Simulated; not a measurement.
# Zr3O: energy landscapes, part 3 of 3

This session takes Zr3O and sets out to break the symmetry and see whether a relaxation comes back.

DFT PBEsol, scalar-relativistic, plane waves, PAW. The steps go on from the part before.

### Step 7. Single point of the disturbed structure

The COD entry's cell or inner coordinates are ideal or old and differ from later refinements, so a difference from it is no clean test against experiment.

input.yaml

```yaml
crystal:
  lattice:
    - [5.7221849561, 0.2195908253, -0.9474340053]
    - [-2.6709212449, 4.8169108302, -0.137039849]
    - [-0.8748993919, -0.6512486894, 4.9303630802]
  atoms:
    - { symbol: Zr, position: [0.3381045221, 0.0004046236, -0.0017212889] }
    - { symbol: Zr, position: [0.3410621057, 0.3365059319, 0.4994029038] }
    - { symbol: Zr, position: [-0.0038342397, 0.3376107754, 0.0008609091] }
    - { symbol: Zr, position: [0.6605646247, 0.0001692537, 0.4992654795] }
    - { symbol: Zr, position: [0.6622738018, 0.6627185694, -0.0018553482] }
    - { symbol: Zr, position: [0.0013753565, 0.6638718375, 0.5039087466] }
    - { symbol: O, position: [0.3322782195, 0.6658833304, 0.2523249256] }
    - { symbol: O, position: [0.6681756094, 0.3328356782, 0.7478136723] }
basis:
  ecutwfc: 420
kpoints:
  mp_grid: { grid: [6, 6, 8] }
hamiltonian:
  xc: pbesol
scf:
  occupations: { method: gaussian, width: 0.15 }
output:
  forces: true
  stress: true
  eigenvalues: true
```

Command:

```sh
dft run input.yaml --threads 2 --pin off --max-ram 5120MiB --backend cpu --events-out ev --progress --plain --runs-dir out
```

Log, cut to the lines that bear on the results:

```text
Warning: RAYON_NUM_THREADS=2 ignored (pool sized by the plan → 2); use --threads N
[...]
Pseudopotentials: kind: paw
Pseudopotential: Zr, paw, valence charge 12, recommended cutoff 420 eV (normal), Zr.paw
Pseudopotential: O, paw, valence charge 6, recommended cutoff 420 eV (normal), O.paw
Functional definition: PBEsol
[...]
Crystal: 8 atoms, lattice volume = 132.663 Å³
[...]
  atom   5  Zr    -0.60872210     0.81414778     0.70945269
  atom   6  Zr     0.01977958     0.03858133    -0.16567337
  atom   7  O      0.23788589    -0.19930386    -0.31530594
  atom   8  O     -0.13264978    -0.01121155     0.18916634
[...]
--- Stress (GPa, compression-positive) ---
       21.071703      -0.649670      27.954231
       -0.649670      14.898906      19.698285
       27.954231      19.698285      34.308327
  P = ⅓ Tr σ = 23.4263 GPa (234.263 kbar)
--- Band table (eV; the first three rows and the last of 148) ---
[...]
```

Run time: 47 s. Hardware: 2 threads of AMD EPYC 7R43 (Zen 3), shared host; peak memory 0.94 GiB.

### Step 8. Relaxation of the disturbed structure

Changes to input.yaml since step 7:

```diff
@@ -26 +26,6 @@
   eigenvalues: true
+relax:
+  adjacent_minimum: "off"
+  f_tol: 0.01
+  max_steps: 80
+  cell: { stress_tol: 0.1 }
```

Command:

```sh
dft run input.yaml --threads 2 --pin off --max-ram 5120MiB --backend cpu --events-out ev --progress --plain --runs-dir out
```

Log:

```text
Warning: RAYON_NUM_THREADS=2 ignored (pool sized by the plan → 2); use --threads N
Engine: dft, x86_64-unknown-linux-gnu
Pseudopotentials: kind: paw
Pseudopotential: Zr, paw, valence charge 12, recommended cutoff 420 eV (normal), Zr.paw
Pseudopotential: O, paw, valence charge 6, recommended cutoff 420 eV (normal), O.paw
Functional definition: PBEsol
  exchange = pbesol_x
  correlation = pbesol_c
Crystal: 8 atoms, lattice volume = 132.663 Å³
Basis set: ecut = 420 eV, 2607 PW (Γ), exchange–correlation on 80×80×72 points (8 copies of the dense FFT grid, shifted against one another)
Bands: 51, of which v1, the nominal top of the filled ones, is band 42 counted from 1 (41 counted from 0)
Symmetry: 1 space group operations
Space group: P1 (ITA 1), of the structure as read, at distance tolerance 5.1e-5 Å
k-points: 148 of 288 (time reversal used)
Non-local potential: Zr, projectors of the file, l = 0: 3, l = 1: 2, l = 2: 2, l = 3: 2
Non-local potential: O, projectors of the file, l = 0: 2, l = 1: 2, l = 2: 1
PAW form: soft (Blöchl's): semilocal exchange-correlation on the pseudo side does not see the compensation charge
PAW frozen core: Zr, regenerated for the run's functional, and the local potential with it (the file was generated under x = pbe(κ = 0.804, μ = 0.2195149727645171), c = pbe(β = 0.06672455060314922))
PAW frozen core: O, regenerated for the run's functional, and the local potential with it (the file was generated under x = pbe(κ = 0.804, μ = 0.2195149727645171), c = pbe(β = 0.06672455060314922))
PAW one-centre angular grid: Zr, 590 points (default); XC on 64 Gauss nodes
PAW one-centre angular grid: O, 110 points (default); XC on 64 Gauss nodes
Initial density: superposition of atomic densities (neutral atoms: chi_scale 0, normalization atom), corrected by the library's trained network
Initial wavefunctions: pseudopotential atomic-orbital guess
Functional: x = pbesol(κ = 0.804, μ = 0.12345679012345678), c = pbesol(β = 0.046)
SCF iter   1: F=—  HF=-25893.287779 eV  |F-HF|=—  |Δ(HF+E_count)|=         —  Δρ=1.56e-2  dr2=5.99e-1  ethr=1.77e-3  ⟨swp⟩=5.9  Hψ=29930  notcnv=0
preconditioner: auto → Kerker (q_TF=auto, 2.528 Å⁻¹)  [metal: Δε(μ)=0.008 eV  Ē_g=5.192 eV  σ=0.150 eV  W_gap=0.03  n_scr=34 (ndim 8)  ℏωp=18.2 eV  f_vac=0.000  D(μ)=4.83/eV (n_scr^D=34)]
SCF iter   2: F=—  HF=-25893.201636 eV  |F-HF|=—  |Δ(HF+E_count)|=   8.61e-2  Δρ=5.17e-3  dr2=4.54e-2  ethr=7.14e-4  ⟨swp⟩=2.0  Hψ=11370  notcnv=0  defer=75
SCF iter   3: F=—  HF=-25893.193424 eV  |F-HF|=—  |Δ(HF+E_count)|=   8.21e-3  Δρ=2.49e-3  dr2=1.16e-2  ethr=5.40e-5  ⟨swp⟩=2.0  Hψ=8975  notcnv=0  defer=75
SCF iter   4: F=—  HF=-25893.190724 eV  |F-HF|=—  |Δ(HF+E_count)|=   2.70e-3  Δρ=8.89e-4  dr2=1.16e-3  ethr=1.38e-5  ⟨swp⟩=2.0  Hψ=9642  notcnv=0  defer=75
SCF iter   5: F=—  HF=-25893.190475 eV  |F-HF|=—  |Δ(HF+E_count)|=   2.49e-4  Δρ=2.60e-4  dr2=9.30e-5  ethr=1.38e-6  ⟨swp⟩=2.0  Hψ=9941  notcnv=0  defer=75
SCF iter   6: F=—  HF=-25893.190464 eV  |F-HF|=—  |Δ(HF+E_count)|=   1.12e-5  Δρ=8.94e-5  dr2=1.24e-5  ethr=1.11e-7  ⟨swp⟩=2.0  Hψ=9946  notcnv=0  defer=186
SCF iter   7: F=—  HF=-25893.190462 eV  |F-HF|=—  |Δ(HF+E_count)|=   1.58e-6  Δρ=3.20e-5  dr2=1.13e-6  ethr=1.47e-8  ⟨swp⟩=2.0  Hψ=9907  notcnv=0  defer=186
SCF iter   8: F=—  HF=-25893.190462 eV  |F-HF|=—  |Δ(HF+E_count)|=   1.08e-7  Δρ=1.47e-5  dr2=2.80e-7  ethr=1.35e-9  ⟨swp⟩=2.0  Hψ=9945  notcnv=0  defer=186
SCF iter   9: F=-25893.190462 eV  HF=-25893.190462 eV  |F-HF|=6.21e-9  |Δ(HF+E_count)|=   4.57e-8  Δρ=3.07e-6  dr2=1.19e-8  ethr=1.19e-10  ⟨swp⟩=10.4  Hψ=26770  notcnv=0
SCF 1 converged in 9 iterations: F = -25893.190462 eV  dr2 = 1.19e-8
relax step   1: F+E_penalty+E_count = -25893.19046214 eV  Δ(F+E_penalty+E_count) = +0.000e0 eV  max|allowed force component| = 2.795e0 eV/Å  Δτ_max = 0.0000 Å  P = +23.426 GPa  Ω = 132.663 Å³  (9 SCF iters, dr2 threshold 1.00e-7 eV, accepted)
Crystal: 8 atoms, lattice volume = 138.861 Å³
Basis set: ecut = 420 eV, 2705 PW (Γ), exchange–correlation on 80×80×72 points (8 copies of the dense FFT grid, shifted against one another)
Initial density: handed on by an earlier stage of this run
Initial wavefunctions: those handed on with the density
iter 1 solved again at ethr=3.36e-4 eV; its pass at ethr=3.10e-3 eV (dr2=2.82e-1 eV) is discarded
SCF iter   1: F=—  HF=-25895.670458 eV  |F-HF|=—  |Δ(HF+E_count)|=         —  Δρ=1.15e-2  dr2=2.83e-1  ethr=3.36e-4  ⟨swp⟩=1.0  Hψ=39760  notcnv=0
preconditioner: auto → Kerker (q_TF=auto, 2.509 Å⁻¹)  [metal: Δε(μ)=0.004 eV  Ē_g=5.026 eV  σ=0.150 eV  W_gap=0.01  n_scr=34 (ndim 8)  ℏωp=17.8 eV  f_vac=0.000  D(μ)=5.36/eV (n_scr^D=46)]
SCF iter   2: F=—  HF=-25895.617582 eV  |F-HF|=—  |Δ(HF+E_count)|=   5.29e-2  Δρ=5.63e-3  dr2=5.96e-2  ethr=3.36e-4  ⟨swp⟩=1.7  Hψ=8185  notcnv=0
SCF iter   3: F=—  HF=-25895.600040 eV  |F-HF|=—  |Δ(HF+E_count)|=   1.75e-2  Δρ=2.31e-3  dr2=9.14e-3  ethr=7.10e-5  ⟨swp⟩=2.1  Hψ=10056  notcnv=0
SCF iter   4: F=—  HF=-25895.597832 eV  |F-HF|=—  |Δ(HF+E_count)|=   2.21e-3  Δρ=6.65e-4  dr2=6.16e-4  ethr=1.09e-5  ⟨swp⟩=2.0  Hψ=10227  notcnv=0
SCF iter   5: F=—  HF=-25895.597743 eV  |F-HF|=—  |Δ(HF+E_count)|=   8.83e-5  Δρ=2.85e-4  dr2=9.79e-5  ethr=7.33e-7  ⟨swp⟩=2.0  Hψ=9948  notcnv=0
SCF iter   6: F=—  HF=-25895.597730 eV  |F-HF|=—  |Δ(HF+E_count)|=   1.30e-5  Δρ=6.02e-5  dr2=8.57e-6  ethr=1.17e-7  ⟨swp⟩=2.1  Hψ=9836  notcnv=0
SCF iter   7: F=—  HF=-25895.597729 eV  |F-HF|=—  |Δ(HF+E_count)|=   1.10e-6  Δρ=2.19e-5  dr2=1.19e-6  ethr=1.02e-8  ⟨swp⟩=2.0  Hψ=9140  notcnv=0
SCF iter   8: F=-25895.597729 eV  HF=-25895.597729 eV  |F-HF|=7.43e-8  |Δ(HF+E_count)|=   1.92e-7  Δρ=6.20e-6  dr2=9.85e-8  ethr=9.52e-10  ⟨swp⟩=6.3  Hψ=25501  notcnv=0
SCF 2 converged in 8 iterations: F = -25895.597729 eV  dr2 = 9.85e-8
relax step   2: F+E_penalty+E_count = -25895.59772907 eV  Δ(F+E_penalty+E_count) = -2.407e0 eV  max|allowed force component| = 9.504e-1 eV/Å  Δτ_max = 0.0371 Å  P = +9.870 GPa  Ω = 138.861 Å³  energy of the carried Pulay correction = -8.741e-3 eV  (8 SCF iters, dr2 threshold 8.00e-7 eV, accepted)
Crystal: 8 atoms, lattice volume = 139.581 Å³
Basis set: ecut = 420 eV, 2745 PW (Γ), exchange–correlation on 80×80×72 points (8 copies of the dense FFT grid, shifted against one another)
iter 1 solved again at ethr=2.35e-4 eV; its pass at ethr=3.10e-3 eV (dr2=1.97e-1 eV) is discarded
SCF iter   1: F=—  HF=-25897.481024 eV  |F-HF|=—  |Δ(HF+E_count)|=         —  Δρ=1.04e-2  dr2=2.00e-1  ethr=2.35e-4  ⟨swp⟩=1.0  Hψ=37991  notcnv=0
preconditioner: auto → Kerker (q_TF=auto, 2.507 Å⁻¹)  [metal: Δε(μ)=0.013 eV  Ē_g=4.972 eV  σ=0.150 eV  W_gap=0.05  n_scr=30 (ndim 8)  ℏωp=17.8 eV  f_vac=0.000  D(μ)=6.00/eV (n_scr^D=54)]
SCF iter   2: F=—  HF=-25897.439640 eV  |F-HF|=—  |Δ(HF+E_count)|=   4.14e-2  Δρ=5.60e-3  dr2=5.63e-2  ethr=2.35e-4  ⟨swp⟩=1.1  Hψ=7558  notcnv=0
SCF iter   3: F=—  HF=-25897.422424 eV  |F-HF|=—  |Δ(HF+E_count)|=   1.72e-2  Δρ=2.18e-3  dr2=8.34e-3  ethr=6.70e-5  ⟨swp⟩=2.0  Hψ=9927  notcnv=0
SCF iter   4: F=—  HF=-25897.420677 eV  |F-HF|=—  |Δ(HF+E_count)|=   1.75e-3  Δρ=5.55e-4  dr2=4.03e-4  ethr=9.93e-6  ⟨swp⟩=2.0  Hψ=10214  notcnv=0
SCF iter   5: F=—  HF=-25897.420615 eV  |F-HF|=—  |Δ(HF+E_count)|=   6.18e-5  Δρ=2.53e-4  dr2=7.77e-5  ethr=4.79e-7  ⟨swp⟩=2.0  Hψ=10147  notcnv=0
SCF iter   6: F=—  HF=-25897.420603 eV  |F-HF|=—  |Δ(HF+E_count)|=   1.25e-5  Δρ=4.36e-5  dr2=3.06e-6  ethr=9.26e-8  ⟨swp⟩=2.0  Hψ=10091  notcnv=0
SCF iter   7: F=-25897.420602 eV  HF=-25897.420602 eV  |F-HF|=3.98e-7  |Δ(HF+E_count)|=   1.94e-7  Δρ=1.35e-5  dr2=5.12e-7  ethr=9.52e-10  ⟨swp⟩=6.8  Hψ=28988  notcnv=0
SCF 3 converged in 7 iterations: F = -25897.420602 eV  dr2 = 5.12e-7
relax step   3: F+E_penalty+E_count = -25897.42060193 eV  Δ(F+E_penalty+E_count) = -1.823e0 eV  max|allowed force component| = 3.206e-1 eV/Å  Δτ_max = 0.0260 Å  P = +4.478 GPa  Ω = 139.581 Å³  energy of the carried Pulay correction = -9.732e-3 eV  (7 SCF iters, dr2 threshold 8.00e-7 eV, accepted)
[... 12 lines left out ...]
relax step   4: F+E_penalty+E_count = -25898.80900780 eV  Δ(F+E_penalty+E_count) = -1.388e0 eV  max|allowed force component| = 1.916e-1 eV/Å  Δτ_max = 0.0279 Å  P = +2.646 GPa  Ω = 138.422 Å³  energy of the carried Pulay correction = -8.134e-3 eV  (7 SCF iters, dr2 threshold 8.00e-7 eV, accepted)
[... 12 lines left out ...]
relax step   5: F+E_penalty+E_count = -25899.65977960 eV  Δ(F+E_penalty+E_count) = -8.508e-1 eV  max|allowed force component| = 1.032e-1 eV/Å  Δτ_max = 0.0350 Å  P = +1.944 GPa  Ω = 137.157 Å³  energy of the carried Pulay correction = -6.378e-3 eV  (7 SCF iters, dr2 threshold 8.00e-7 eV, accepted)
[... 11 lines left out ...]
relax step   6: F+E_penalty+E_count = -25899.87393739 eV  Δ(F+E_penalty+E_count) = -2.142e-1 eV  max|allowed force component| = 3.942e-2 eV/Å  Δτ_max = 0.0252 Å  P = -0.350 GPa  Ω = 137.805 Å³  energy of the carried Pulay correction = -7.280e-3 eV  (6 SCF iters, dr2 threshold 8.00e-7 eV, accepted)
[... 11 lines left out ...]
relax step   7: F+E_penalty+E_count = -25899.87789883 eV  Δ(F+E_penalty+E_count) = -3.961e-3 eV  max|allowed force component| = 3.808e-2 eV/Å  Δτ_max = 0.0055 Å  P = -0.045 GPa  Ω = 137.607 Å³  energy of the carried Pulay correction = -7.004e-3 eV  (6 SCF iters, dr2 threshold 8.00e-7 eV, accepted)
[... 11 lines left out ...]
relax step   8: F+E_penalty+E_count = -25899.87834348 eV  Δ(F+E_penalty+E_count) = -4.446e-4 eV  max|allowed force component| = 8.830e-3 eV/Å  Δτ_max = 0.0068 Å  P = +0.001 GPa  Ω = 137.591 Å³  energy of the carried Pulay correction = -6.982e-3 eV  (6 SCF iters, dr2 threshold 9.06e-8 eV, accepted)
Initial wavefunctions: pseudopotential atomic-orbital guess (no wavefunctions were taken with the density)
iter 1 solved again at ethr=4.60e-6 eV; its pass at ethr=3.10e-3 eV (dr2=3.87e-3 eV) is discarded
SCF iter   1: F=—  HF=-25900.152524 eV  |F-HF|=—  |Δ(HF+E_count)|=         —  Δρ=3.43e-3  dr2=3.63e-3  ethr=4.60e-6  ⟨swp⟩=2.3  Hψ=44516  notcnv=0
preconditioner: auto → Kerker (q_TF=auto, 2.513 Å⁻¹)  [metal: Δε(μ)=0.002 eV  Ē_g=5.041 eV  σ=0.150 eV  W_gap=0.01  n_scr=28 (ndim 8)  ℏωp=17.9 eV  f_vac=0.000  D(μ)=5.45/eV (n_scr^D=46)]
SCF iter   2: F=—  HF=-25900.153049 eV  |F-HF|=—  |Δ(HF+E_count)|=   5.25e-4  Δρ=1.54e-3  dr2=6.73e-4  ethr=4.32e-6  ⟨swp⟩=2.0  Hψ=9442  notcnv=0
SCF iter   3: F=—  HF=-25900.153404 eV  |F-HF|=—  |Δ(HF+E_count)|=   3.55e-4  Δρ=7.56e-4  dr2=1.26e-4  ethr=8.01e-7  ⟨swp⟩=2.0  Hψ=8451  notcnv=0
SCF iter   4: F=—  HF=-25900.153521 eV  |F-HF|=—  |Δ(HF+E_count)|=   1.17e-4  Δρ=2.43e-5  dr2=8.93e-7  ethr=1.51e-7  ⟨swp⟩=2.0  Hψ=8747  notcnv=0
SCF iter   5: F=—  HF=-25900.153473 eV  |F-HF|=—  |Δ(HF+E_count)|=   4.79e-5  Δρ=7.13e-6  dr2=5.39e-8  ethr=1.06e-9  ⟨swp⟩=2.0  Hψ=13681  notcnv=0
SCF iter   6: F=—  HF=-25900.153473 eV  |F-HF|=—  |Δ(HF+E_count)|=   1.06e-8  Δρ=1.70e-6  dr2=7.27e-9  ethr=6.42e-11  ⟨swp⟩=2.0  Hψ=10882  notcnv=0
SCF iter   7: F=—  HF=-25900.153473 eV  |F-HF|=—  |Δ(HF+E_count)|=   1.11e-9  Δρ=6.45e-7  dr2=7.15e-10  ethr=8.65e-12  ⟨swp⟩=2.0  Hψ=9993  notcnv=0
SCF iter   8: F=-25900.153473 eV  HF=-25900.153473 eV  |F-HF|=2.18e-11  |Δ(HF+E_count)|=  1.06e-10  Δρ=1.67e-7  dr2=3.53e-11  ethr=1.00e-12  ⟨swp⟩=4.5  Hψ=23349  notcnv=0
SCF 9 converged in 8 iterations: F = -25900.153473 eV  dr2 = 3.53e-11
relax step   9: F+E_penalty+E_count = -25900.15347348 eV  Δ(F+E_penalty+E_count) = -2.751e-1 eV  max|allowed force component| = 4.663e-2 eV/Å  Δτ_max = 0.0000 Å  P = +1.812 GPa  Ω = 137.591 Å³  stress off target by 4.68e0 GPa  SCF on the basis re-selected at this cell (its energy is not comparable with the rows above)  (8 SCF iters)
basis re-selected at this cell: Δ(F+E_penalty+E_count) = -2.751e-1 eV, ΔP = +1.811 GPa vs the last step (what re-selecting the basis moved, of the pressure what is left beyond the Pulay correction that the steps carried, after the strain that the cell walked since its last selection, with what the two solves' SCF thresholds leave and, on support functions, any second-order correction that the steps lacked; it is no measure of the basis error at this ecutwfc). This SCF's stress stands 4.68e0 GPa from its target on what of the cell is left free (relax.cell.stress_tol is 1.00e-1 GPa) and its largest allowed force component is 4.66e-2 eV/Å (relax.f_tol is 1.00e-2 eV/Å): not within both, so this SCF does not close the relaxation
Crystal: 8 atoms, lattice volume = 138.932 Å³
Basis set: ecut = 420 eV, 2761 PW (Γ), exchange–correlation on 80×80×72 points (8 copies of the dense FFT grid, shifted against one another)
iter 1 solved again at ethr=1.34e-5 eV; its pass at ethr=3.10e-3 eV (dr2=1.13e-2 eV) is discarded
SCF iter   1: F=—  HF=-25900.196034 eV  |F-HF|=—  |Δ(HF+E_count)|=         —  Δρ=2.21e-3  dr2=1.11e-2  ethr=1.34e-5  ⟨swp⟩=1.2  Hψ=35082  notcnv=0
preconditioner: auto → Kerker (q_TF=auto, 2.509 Å⁻¹)  [metal: Δε(μ)=0.001 eV  Ē_g=5.015 eV  σ=0.150 eV  W_gap=0.00  n_scr=28 (ndim 8)  ℏωp=17.8 eV  f_vac=0.000  D(μ)=5.69/eV (n_scr^D=46)]
SCF iter   2: F=—  HF=-25900.194122 eV  |F-HF|=—  |Δ(HF+E_count)|=   1.91e-3  Δρ=1.25e-3  dr2=3.24e-3  ethr=1.32e-5  ⟨swp⟩=1.0  Hψ=7554  notcnv=0
SCF iter   3: F=—  HF=-25900.193213 eV  |F-HF|=—  |Δ(HF+E_count)|=   9.09e-4  Δρ=4.41e-4  dr2=4.90e-4  ethr=3.85e-6  ⟨swp⟩=2.0  Hψ=9934  notcnv=0
SCF iter   4: F=—  HF=-25900.193061 eV  |F-HF|=—  |Δ(HF+E_count)|=   1.52e-4  Δρ=1.47e-4  dr2=2.75e-5  ethr=5.84e-7  ⟨swp⟩=2.0  Hψ=10242  notcnv=0
SCF iter   5: F=—  HF=-25900.193055 eV  |F-HF|=—  |Δ(HF+E_count)|=   5.52e-6  Δρ=5.99e-5  dr2=6.82e-6  ethr=3.27e-8  ⟨swp⟩=2.0  Hψ=10246  notcnv=0
```

It took 10 min on 2 threads of AMD EPYC 7R43 (Zen 3), shared host.

Time ran out before the run ended; nothing from it is used below.

### Step 9. What came out

The summary covers parts 1 to 3. Changes of volume or cell count from the first structure of part 1.

| quantity | value |
| --- | --- |
| cost of the disturbance (symmetry broken, then relaxed, step 3) | 537.3 meV/atom |
| end of the relaxation, from the reference (symmetry broken, then relaxed, step 3) | -0.0 meV/atom |
| final space group (symmetry broken, then relaxed, step 3) | P6_322 (tolerance 0.05 Å; reference P6_322) |
| volume change (symmetry broken, then relaxed, step 3) | +0.04 % |

Symmetry broken, then relaxed, step 3: it comes back to the reference (within 1.5 meV/atom), so the structure resists this disturbance. Test of stability by relaxation, step 6: one relaxation did not finish, so whether it returns stays open.
